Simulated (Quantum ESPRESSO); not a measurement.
# HfTaNO3 (Pmm2) in Quantum ESPRESSO: reference runs

How does HfTaNO3 come out in PBE? The cell is run as given.

Everything below comes from runs of Quantum ESPRESSO 7.5. Logs are shortened: lines on timing, memory, paths and dates and some standing lists are left out, and cuts for length are marked.

### Step 1. The structure

The structure is orthorhombic, space group Pmm2 (No. 25). The conventional cell has a = 3.523 Å, b = 3.590 Å, c = 5.294 Å, α = 90.00°, β = 90.00°, γ = 90.00°. Ta (site symmetry mm2) is surrounded by 2 N at 2.00 Å and 2 O at 2.02 Å. Hf (site symmetry mm2) has 4 O at 2.03 to 2.06 Å as nearest neighbours. O (site symmetry mm2) is surrounded by 2 Hf at 2.03 Å. O (site symmetry mm2) has 2 Hf at 2.06 Å as nearest neighbours. O (site symmetry mm2) has 2 Ta at 2.02 Å as nearest neighbours. N (site symmetry mm2) has 2 Ta at 2.00 Å as nearest neighbours.

The cell comes from a database or a generator and needn't be the stable form of this composition.

### Step 2. Single point, PBE

File pw.in:

```
&CONTROL
  calculation = 'scf'
  prefix = 'pwscf'
  outdir = './tmp'
  pseudo_dir = './pseudo'
  tprnfor = .true.
  tstress = .true.
  disk_io = 'low'
/
&SYSTEM
  ibrav = 0
  celldm(1) = 8
  nat = 6
  ntyp = 4
  ecutwfc = 60
  ecutrho = 480
  nbnd = 33
  occupations = 'smearing'
  smearing = 'fd'
  degauss = 0.00367493
/
&ELECTRONS
  conv_thr = 1.2d-09
  electron_maxstep = 120
  mixing_beta = 0.5
/
ATOMIC_SPECIES
Ta   180.9479 Ta_pbe_v1.uspp.F.UPF
Hf   178.4900 Hf-sp.oncvpsp.upf
O     15.9990 O.pbe-n-kjpaw_psl.0.1.UPF
N     14.0070 N.pbe-n-radius_5.UPF
CELL_PARAMETERS alat
  0.8322956203054   0.0000000000000   0.0000000000000
  0.0000000000000   0.8479175137462   0.0000000000000
  0.0000000000000   0.0000000000000   1.2505855531283
ATOMIC_POSITIONS crystal
Ta     0.5000000000    0.5000000000    0.7606720000
Hf     0.0000000000    0.0000000000    0.2380670000
O      0.0000000000    0.5000000000    0.0592110000
O      0.5000000000    0.0000000000    0.4383620000
O      0.0000000000    0.5000000000    0.5746100000
N      0.5000000000    0.0000000000    0.9290780000
K_POINTS automatic
8 8 5 0 0 0
```

File pp_density.in:

```
&INPUTPP
  prefix = 'pwscf'
  outdir = './tmp'
  filplot = 'density.dat'
  plot_num = 0
/
&PLOT
  nfile = 1
  filepp(1) = 'density.dat'
  iflag = 3
  output_format = 6
  fileout = 'density.cube'
/
```

File pp_potential.in:

```
&INPUTPP
  prefix = 'pwscf'
  outdir = './tmp'
  filplot = 'potential.dat'
  plot_num = 11
/
&PLOT
  nfile = 1
  filepp(1) = 'potential.dat'
  iflag = 3
  output_format = 6
  fileout = 'potential.cube'
/
```

Potentials or basis: SSSP 1.3 efficiency PBE.

Started as:

```
$ OMP_NUM_THREADS=1 mpirun -n 2 pw.x -nk 2 -in pw.in > pw.out
$ OMP_NUM_THREADS=1 mpirun -n 1 pp.x -in pp_density.in > pp_density.out
$ OMP_NUM_THREADS=1 mpirun -n 1 pp.x -in pp_potential.in > pp_potential.out
```

pw.out:

```text
This program is part of the open-source Quantum ESPRESSO suite
     for quantum simulation of materials; please cite
         "P. Giannozzi et al., J. Phys.:Condens. Matter 21 395502 (2009);
         "P. Giannozzi et al., J. Phys.:Condens. Matter 29 465901 (2017);
         "P. Giannozzi et al., J. Chem. Phys. 152 154105 (2020);
     in publications or presentations arising from this work. More details at

     file O.pbe-n-kjpaw_psl.0.1.UPF: wavefunction(s)  2P renormalized
     Message from routine setup:
     using ibrav=0 with symmetry is DISCOURAGED, use correct ibrav instead
[... 6 lines left out ...]
     --------------------
     sticks:   dense  smooth     PW     G-vecs:    dense   smooth      PW
     Sum        1733     861    255                80225    28393    4629

     Using Slab Decomposition

     bravais-lattice index     =            0
     lattice parameter (alat)  =       8.0000  a.u.
     unit-cell volume          =     451.8711 (a.u.)^3
     number of atoms/cell      =            6
     number of atomic types    =            4
     number of electrons       =        48.00
     number of Kohn-Sham states=           33
     kinetic-energy cutoff     =      60.0000  Ry
     charge density cutoff     =     480.0000  Ry
     scf convergence threshold =      1.2E-09
     mixing beta               =       0.5000
     number of iterations used =            8  plain     mixing
     Exchange-correlation= PBE
                           (   1   4   3   4   0   0   0)

     celldm(1)=   8.000000  celldm(2)=   0.000000  celldm(3)=   0.000000
     celldm(4)=   0.000000  celldm(5)=   0.000000  celldm(6)=   0.000000

     crystal axes: (cart. coord. in units of alat)
               a(1) = (   0.832296   0.000000   0.000000 )
               a(2) = (   0.000000   0.847918   0.000000 )
               a(3) = (   0.000000   0.000000   1.250586 )

     reciprocal axes: (cart. coord. in units 2 pi/alat)
               b(1) = (  1.201496  0.000000  0.000000 )
               b(2) = (  0.000000  1.179360  0.000000 )
               b(3) = (  0.000000  0.000000  0.799625 )

     PseudoPot. # 1 for Ta read from file:
     Ta_pbe_v1.uspp.F.UPF
     Pseudo is Ultrasoft + core correction, Zval = 13.0
     Generated by new atomic code, or converted to UPF format
     Using radial grid of  921 points,  7 beta functions with:
                l(1) =   0
                l(2) =   0
                l(3) =   1
                l(4) =   1
                l(5) =   2
                l(6) =   2
                l(7) =   3
     Q(r) pseudized with  6 coefficients,  rinner =    1.300   1.300   1.300
                                                       1.300   1.300   1.300
                                                       1.300

     PseudoPot. # 2 for Hf read from file:
     Hf-sp.oncvpsp.upf
     Pseudo is Norm-conserving + core correction, Zval = 12.0
     Generated using ONCVPSP code by D. R. Hamann
     Using radial grid of 1656 points,  8 beta functions with:
                l(1) =   0
                l(2) =   0
                l(3) =   1
                l(4) =   1
                l(5) =   2
                l(6) =   2
                l(7) =   3
                l(8) =   3

     PseudoPot. # 3 for O  read from file:
     O.pbe-n-kjpaw_psl.0.1.UPF
     Pseudo is Projector augmented-wave + core cor, Zval =  6.0
     Generated using "atomic" code by A. Dal Corso  v.5.0.99 svn rev. 10869
     Shape of augmentation charge: BESSEL
     Using radial grid of 1095 points,  4 beta functions with:
                l(1) =   0
                l(2) =   0
                l(3) =   1
                l(4) =   1
     Q(r) pseudized with 0 coefficients

     PseudoPot. # 4 for N  read from file:
     N.pbe-n-radius_5.UPF
     Pseudo is Ultrasoft + core correction, Zval =  5.0
     Generated using "atomic" code by A. Dal Corso  v.5.1
     Using radial grid of 1085 points,  4 beta functions with:
                l(1) =   0
                l(2) =   0
                l(3) =   1
                l(4) =   1
     Q(r) pseudized with 0 coefficients

     atomic species   valence    mass     pseudopotential
     Ta               13.00   180.94790     Ta( 1.00)
     Hf               12.00   178.49000     Hf( 1.00)
     O                 6.00    15.99900     O ( 1.00)
     N                 5.00    14.00700     N ( 1.00)

      4 Sym. Ops. (no inversion) found

   Cartesian axes

     site n.     atom                  positions (alat units)
         1        Ta     tau(   1) = (   0.4161478   0.4239588   0.9512854  )
         2        Hf     tau(   2) = (   0.0000000   0.0000000   0.2977232  )
         3        O      tau(   3) = (   0.0000000   0.4239588   0.0740484  )
         4        O      tau(   4) = (   0.4161478   0.0000000   0.5482092  )
         5        O      tau(   5) = (   0.0000000   0.4239588   0.7185990  )
         6        N      tau(   6) = (   0.4161478   0.0000000   1.1618915  )

     number of k points=    75  Fermi-Dirac smearing, width (Ry)=  0.0037
                       cart. coord. in units 2pi/alat
        k(    1) = (   0.0000000   0.0000000   0.0000000), wk =   0.0062500
        k(    2) = (   0.0000000   0.0000000   0.1599251), wk =   0.0125000
        k(    3) = (   0.0000000   0.0000000   0.3198502), wk =   0.0125000
        k(    4) = (   0.0000000   0.1474200   0.0000000), wk =   0.0125000
        k(    5) = (   0.0000000   0.1474200   0.1599251), wk =   0.0250000
        k(    6) = (   0.0000000   0.1474200   0.3198502), wk =   0.0250000
[... 67 lines left out ...]
        k(   74) = (  -0.6007481  -0.5896800   0.1599251), wk =   0.0125000
        k(   75) = (  -0.6007481  -0.5896800   0.3198502), wk =   0.0125000

     Dense  grid:    80225 G-vectors     FFT dimensions: (  48,  48,  72)

     Smooth grid:    28393 G-vectors     FFT dimensions: (  36,  36,  50)

     Initial potential from superposition of free atoms

     starting charge      47.9970, renormalised to      48.0000

     negative rho (up, down):  9.418E-02 0.000E+00
     Starting wfcs are   39 randomized atomic wfcs
     Checking if some PAW data can be deallocated...

     Self-consistent Calculation

     iteration #  1     ecut=    60.00 Ry     beta= 0.50
     Davidson diagonalization with overlap
     ethr =  1.00E-02,  avg # of iterations =  2.1

     negative rho (up, down):  9.638E-02 0.000E+00

     total energy              =    -399.62373307 Ry
     estimated scf accuracy    <       2.53976376 Ry

     iteration #  2     ecut=    60.00 Ry     beta= 0.50
     Davidson diagonalization with overlap
     ethr =  5.29E-03,  avg # of iterations =  2.5

     negative rho (up, down):  9.765E-02 0.000E+00

     total energy              =    -400.14256787 Ry
     estimated scf accuracy    <       1.93940139 Ry

     iteration #  3     ecut=    60.00 Ry     beta= 0.50
     Davidson diagonalization with overlap
     ethr =  4.04E-03,  avg # of iterations =  1.9

     negative rho (up, down):  9.793E-02 0.000E+00

     total energy              =    -400.58033139 Ry
     estimated scf accuracy    <       0.17485347 Ry

     iteration #  4     ecut=    60.00 Ry     beta= 0.50
     Davidson diagonalization with overlap
     ethr =  3.64E-04,  avg # of iterations =  2.1
[... 64 lines left out ...]
     negative rho (up, down):  9.955E-02 0.000E+00

     total energy              =    -400.59435073 Ry
     estimated scf accuracy    <       0.00000005 Ry

     iteration # 12     ecut=    60.00 Ry     beta= 0.50
     Davidson diagonalization with overlap
     ethr =  9.83E-11,  avg # of iterations =  2.0

     negative rho (up, down):  9.955E-02 0.000E+00

     total energy              =    -400.59435074 Ry
     estimated scf accuracy    <          2.2E-09 Ry

     iteration # 13     ecut=    60.00 Ry     beta= 0.50
     Davidson diagonalization with overlap
     ethr =  4.58E-12,  avg # of iterations =  4.3

     negative rho (up, down):  9.955E-02 0.000E+00

     End of self-consistent calculation

          k = 0.0000 0.0000 0.0000 (  3565 PWs)   bands (ev):

   -55.7730 -48.6320 -22.3384 -22.2324 -21.9869 -17.4193 -17.3280 -17.1891
    -6.4425  -4.9233  -4.5608  -0.1202   6.2236   6.7615   7.1554   7.1755
     8.8803   9.0638   9.7017  10.1254  10.8019  11.4002  11.9404  12.7431
    14.8452  15.6527  17.2416  17.5613  17.8645  19.3279  19.4077  19.8656
    21.6619

          k = 0.0000 0.0000 0.1599 (  3553 PWs)   bands (ev):

   -55.7730 -48.6320 -22.3379 -22.2323 -21.9868 -17.4227 -17.3282 -17.1893
    -6.3212  -5.0914  -4.5212  -0.2001   6.5036   6.8383   7.2747   7.5629
     8.6066   8.6448   9.6441  10.0584  10.9869  11.3720  11.4511  12.7973
    14.8803  15.7370  17.1732  17.5030  18.3457  19.4139  19.8998  19.9015
    21.4309

          k = 0.0000 0.0000 0.3199 (  3556 PWs)   bands (ev):

   -55.7730 -48.6320 -22.3372 -22.2322 -21.9867 -17.4282 -17.3284 -17.1895
    -6.0147  -5.4558  -4.4731  -0.3261   7.0052   7.2612   7.5467   8.1132
     8.1738   8.5064   8.6835  10.1176  10.3845  11.1853  11.5752  12.8884
    14.9411  15.9561  17.0596  17.4514  19.3262  19.4414  20.0005  20.5245
    21.0276

          k = 0.0000 0.1474 0.0000 (  3533 PWs)   bands (ev):

   -55.7726 -48.6312 -22.3361 -22.2312 -22.0067 -17.4258 -17.3624 -17.1872
    -6.3391  -4.9000  -4.5893  -0.0520   6.1197   6.8414   6.9662   7.8168
     8.6996   9.0466   9.6029  10.1100  10.8320  11.2368  12.0222  12.1818
    15.4068  15.8157  17.3053  17.4233  18.0477  19.3210  19.3996  19.5764
    21.1858
[... 523 lines left out ...]
   -55.7672 -48.6215 -22.4196 -22.2936 -22.0911 -17.5785 -17.4849 -17.3183
    -5.1433  -4.8800  -4.4041   0.3397   5.9777   6.1878   7.9026   8.3474
     8.6783   8.7956   9.9739  10.1169  10.6195  11.1662  11.6413  12.1559
    15.5487  16.6857  16.9226  16.9699  17.8076  18.1788  18.5757  19.3273
    20.2857

          k =-0.6007 0.4423 0.1599 (  3542 PWs)   bands (ev):

   -55.7672 -48.6215 -22.4193 -22.2938 -22.0908 -17.5795 -17.4854 -17.3185
    -5.1386  -4.8837  -4.4047   0.3422   6.1563   6.3703   7.9993   8.0579
     8.4792   8.9088   9.9546   9.9703  10.3982  11.1194  11.7762  12.0749
    15.5467  16.7696  16.9201  17.0470  17.9336  18.1127  18.5654  19.3292
    20.3585

          k =-0.6007 0.4423 0.3199 (  3536 PWs)   bands (ev):

   -55.7672 -48.6215 -22.4189 -22.2942 -22.0904 -17.5810 -17.4863 -17.3189
    -5.1308  -4.8901  -4.4056   0.3461   6.6476   6.8513   7.3964   7.6676
     8.6139   9.1467   9.4548   9.9065  10.2544  10.9614  11.9106  11.9837
    15.5463  16.8196  16.9183  17.2928  17.9908  18.1331  18.5354  19.3340
    20.4707

          k =-0.6007-0.5897 0.0000 (  3532 PWs)   bands (ev):

   -55.7668 -48.6207 -22.4183 -22.2915 -22.1105 -17.6191 -17.4819 -17.3130
    -5.1546  -4.7798  -4.3928   0.4681   5.7450   5.9599   8.2488   8.3094
     8.6239   9.1891  10.0734  10.2816  10.5769  10.9950  11.3829  12.0970
    15.4911  16.8326  16.9464  17.0751  17.5761  18.1246  18.1600  19.4359
    20.0837

          k =-0.6007-0.5897 0.1599 (  3544 PWs)   bands (ev):

   -55.7668 -48.6207 -22.4180 -22.2916 -22.1102 -17.6202 -17.4827 -17.3134
    -5.1428  -4.7901  -4.3913   0.4678   5.9394   6.1610   8.0171   8.3336
     8.4102   9.3001   9.8794  10.0498  10.3033  11.2177  11.6823  11.8999
    15.4990  16.8561  17.0525  17.0944  17.6921  18.0714  18.1938  19.4945
    20.0866

          k =-0.6007-0.5897 0.3199 (  3536 PWs)   bands (ev):

   -55.7668 -48.6207 -22.4174 -22.2919 -22.1097 -17.6220 -17.4841 -17.3141
    -5.1219  -4.8084  -4.3887   0.4673   6.4767   6.7059   7.3027   7.6169
     8.8503   9.4993   9.5178   9.7260  10.0999  11.4381  11.5494  11.9549
    15.5062  16.8886  17.0203  17.3685  17.8889  17.9576  18.2398  19.5886
    20.0898

     the Fermi energy is    13.8895 ev

!    total energy              =    -400.59435074 Ry
     estimated scf accuracy    <          1.1E-09 Ry
     smearing contrib. (-TS)   =      -0.00000000 Ry
     internal energy E=F+TS    =    -400.59435074 Ry

     The total energy is F=E-TS. E is the sum of the following terms:
     one-electron contribution =     -58.35235297 Ry
     hartree contribution      =      56.85136688 Ry
     xc contribution           =     -98.73318178 Ry
     ewald contribution        =    -271.82315918 Ry
     one-center paw contrib.   =     -28.53702370 Ry

     convergence has been achieved in  13 iterations

     negative rho (up, down):  9.955E-02 0.000E+00

     Forces acting on atoms (cartesian axes, Ry/au):

     atom    1 type  1   force =     0.00000000    0.00000000    0.00207043
     atom    2 type  2   force =     0.00000000    0.00000000   -0.00223878
     atom    3 type  3   force =     0.00000000    0.00000000   -0.00220968
     atom    4 type  3   force =     0.00000000    0.00000000    0.00126120
     atom    5 type  3   force =     0.00000000    0.00000000    0.00474943
     atom    6 type  4   force =     0.00000000    0.00000000   -0.00363260

     Total force =     0.007178     Total SCF correction =     0.000086

     Computing stress (Cartesian axis) and pressure

     negative rho (up, down):  9.955E-02 0.000E+00
          total   stress  (Ry/bohr**3)                   (kbar)     P=       -7.86
  -0.00006796   0.00000000   0.00000000          -10.00        0.00        0.00
   0.00000000  -0.00006081   0.00000000            0.00       -8.95        0.00
   0.00000000   0.00000000  -0.00003144            0.00        0.00       -4.62

=------------------------------------------------------------------------------=
   JOB DONE.
=------------------------------------------------------------------------------=
```

Run time: 67 s. Hardware: 2 MPI ranks of Intel Xeon 6975P-C (Granite Rapids), shared host; peak memory 0.82 GiB.

What came out:

```
Free energy            : -5450.3638 eV
Pressure               : -0.8 GPa
Largest force          : 0.122 eV/Å
Band gap on the k mesh : 1.92 eV, indirect (least direct gap 2.04 eV)
```

Forces on the atoms (eV/Å):
```
Ta   0.000  0.000  0.053
Hf   0.000  0.000 -0.058
O    0.000  0.000 -0.057
O    0.000  0.000  0.032
O    0.000  0.000  0.122
N    0.000  0.000 -0.093
```

Stress tensor (GPa, compression positive):
```
-1.00  0.00  0.00
 0.00 -0.89  0.00
 0.00  0.00 -0.46
```

Caveat: spin-orbit coupling is left out, which moves the levels of the heavy elements; an odd mesh through Γ misses points on the zone boundary, where band edges often lie.
